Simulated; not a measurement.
# MgFe3O: what a guessed cell relaxes into, part 2 of 2

The task: take a trial cell of MgFe3O to zero force and stress.

DFT PBE, scalar-relativistic, plane waves, PAW. The steps go on from the part before.

## Step 4: Relaxation on the finer mesh

The end of the coarse run is made exact in the group found at a tolerance of 0.06 Å and reduced to its primitive cell.

Input file input.yaml:

```yaml
crystal:
  lattice:
    - [4.4901985699, 0.0, 0.0]
    - [0.0, 4.4901985699, 0.0]
    - [0.0, 0.0, 4.4901985699]
  atoms:
    - { symbol: Mg, position: [0.5, 0.5, 0.5] }
    - { symbol: Fe, position: [0.0, 0.5, 0.5], spin: 3.1 }
    - { symbol: Fe, position: [0.5, 0.0, 0.5], spin: 3.1 }
    - { symbol: Fe, position: [0.5, 0.5, 0.0], spin: 3.1 }
    - { symbol: O, position: [0.0, 0.0, 0.0], spin: 0.63 }
basis:
  ecutwfc: 420
kpoints:
  mp_grid: { grid: [8, 8, 8] }
hamiltonian:
  xc: pbe
scf:
  occupations: { method: gaussian, width: 0.1 }
output:
  forces: true
  stress: true
  eigenvalues: true
  populations: true
magnetization:
  spin_polarized: true
relax:
  adjacent_minimum: "off"
  f_tol: 0.01
  max_steps: 80
  cell: { stress_tol: 0.05 }
```

Command:

```sh
dft run input.yaml --threads 1 --pin off --max-ram 2560MiB --backend cpu --events-out ev --progress --plain --runs-dir out
```

What it wrote (excerpt; [...] marks lines left out):

```text
Warning: RAYON_NUM_THREADS=1 ignored (pool sized by the plan → 1); use --threads N
[...]
Pseudopotentials: kind: paw
Pseudopotential: Mg, paw, valence charge 10, recommended cutoff 420 eV (normal), Mg.paw
Pseudopotential: Fe, paw, valence charge 16, recommended cutoff 420 eV (normal), Fe.paw
Pseudopotential: O, paw, valence charge 6, recommended cutoff 420 eV (normal), O.paw
Functional definition: PBE
[...]
Crystal: 5 atoms, lattice volume = 90.531 Å³
Basis set: ecut = 420 eV, 1791 PW (Γ), exchange–correlation on 64×64×64 points (8 copies of the dense FFT grid, shifted against one another)
Bands: 45, of which v1, the nominal top of the filled ones, is band 32 counted from 1 (31 counted from 0)
Symmetry: 48 space group operations
Space group: Pm-3m (ITA 221), of the structure as read, at distance tolerance 4.5e-5 Å
[...]
--- Relaxed structure (3 steps of the walk, 3 accepted, 1 SCFs on fresh bases) ---
  F+E_penalty+E_count = -15920.52334937 eV   max|allowed force component| = 3.208e-29 eV/Å   (the final SCF, on the basis selected at the relaxed cell)
  cell:  # Å, volume = 90.7703 Å³
    - [4.494153435397884, -6.419766481290786e-35, -3.209883240645393e-35]
    - [-6.419766481290786e-35, 4.494153435397884, 0.0]
    - [-3.209883240645393e-35, 0.0, 4.494153435397884]
  atoms:
    - { symbol: Mg, position: [0.5, 0.5, 0.5] }
    - { symbol: Fe, position: [-2.5131953070104576e-38, 0.5, 0.5] }
    - { symbol: Fe, position: [0.5, 4.886768571581951e-38, 0.5] }
    - { symbol: Fe, position: [0.5, 0.5, -2.443384333773383e-39] }
    - { symbol: O, position: [6.21317751794577e-38, -1.1518811632443397e-37, -4.1886585606784175e-39] }
--- Löwdin populations: 5 sites ---
  site symbol       q [e]    m [muB]
     0     Mg      9.1414    -0.0052
     1     Fe     15.7470     2.9666
     2     Fe     15.7470     2.9666
     3     Fe     15.7470     2.9666
     4      O      6.7956     0.5297
  spilling = 0.012841 (of n_electrons = 64.000000)
```

It took 2.7 min on 1 thread of AMD EPYC (Zen 3), shared host; peak memory 0.55 GiB.

Relaxation path:

```csv
step,E - E(step 1) (eV/cell),largest force component (eV/Å),pressure (GPa),volume (Å³)
1,0.0000,0.0000,0.12,90.53
2,0.0000,0.0000,0.07,90.63
3,0.0002,0.0000,0.00,90.77
4,-0.0001,0.0000,0.00,90.77
```

Step 1 is the start. Step 4 repeats the geometry before it on a plane-wave basis chosen anew for that cell, so its energy need not be comparable with the rows above.

|  | before | after | change |
| --- | --- | --- | --- |
| a (Å) | 4.490 | 4.494 | +0.1 % |
| b (Å) | 4.490 | 4.494 | +0.1 % |
| c (Å) | 4.490 | 4.494 | +0.1 % |
| volume (Å³/atom) | 18.11 | 18.15 | +0.3 % |
| shortest distance (Å) | 2.245 | 2.247 | +0.1 % |
| space group (0.01 Å) | Pm-3m | Pm-3m | same |

Forces and stress were held to the start's 48 operations: a distortion of lower symmetry was not tested.

Site by site:

| atom | moment in the atom's sphere (μB) | Löwdin electrons |
| --- | --- | --- |
| Mg1 | -0.05 | 9.14 |
| Fe2 | 2.81 | 15.75 |
| Fe3 | 2.81 | 15.75 |
| Fe4 | 2.81 | 15.75 |
| O5 | 0.51 | 6.80 |

The Löwdin counts miss 0.82 of the 64 electrons, which the atomic orbitals do not span, so they are no charges.

## Step 5: What came out

What follows sums up all 2 parts. Changes of volume or cell count from the first structure of part 1.

```
                                                              quantity                                                                      value
                                symmetry at the end (tolerance 0.05 Å)                                                space group Pm-3m (No. 221)
                                                     conventional cell  a = 4.494 Å, b = 4.494 Å, c = 4.494 Å, α = 90.00°, β = 90.00°, γ = 90.00°
                                                                volume                                                              18.15 Å³/atom
energy over the elements (uncorrected; H, N, O, F and Cl as molecules)                                                              +1.94 eV/atom
                                                       gap on the mesh                                                               none (metal)
                                                          total moment                                                               9.14 μB/cell
```

The space group Pm-3m (No. 221) is kept, and the volume per atom grows by 70.6 % from the first guess. With a positive formation energy it can't be a ground state. No finished test with a distortion of lower symmetry is shown, so the end may be a saddle point. Other magnetic orders were not searched.
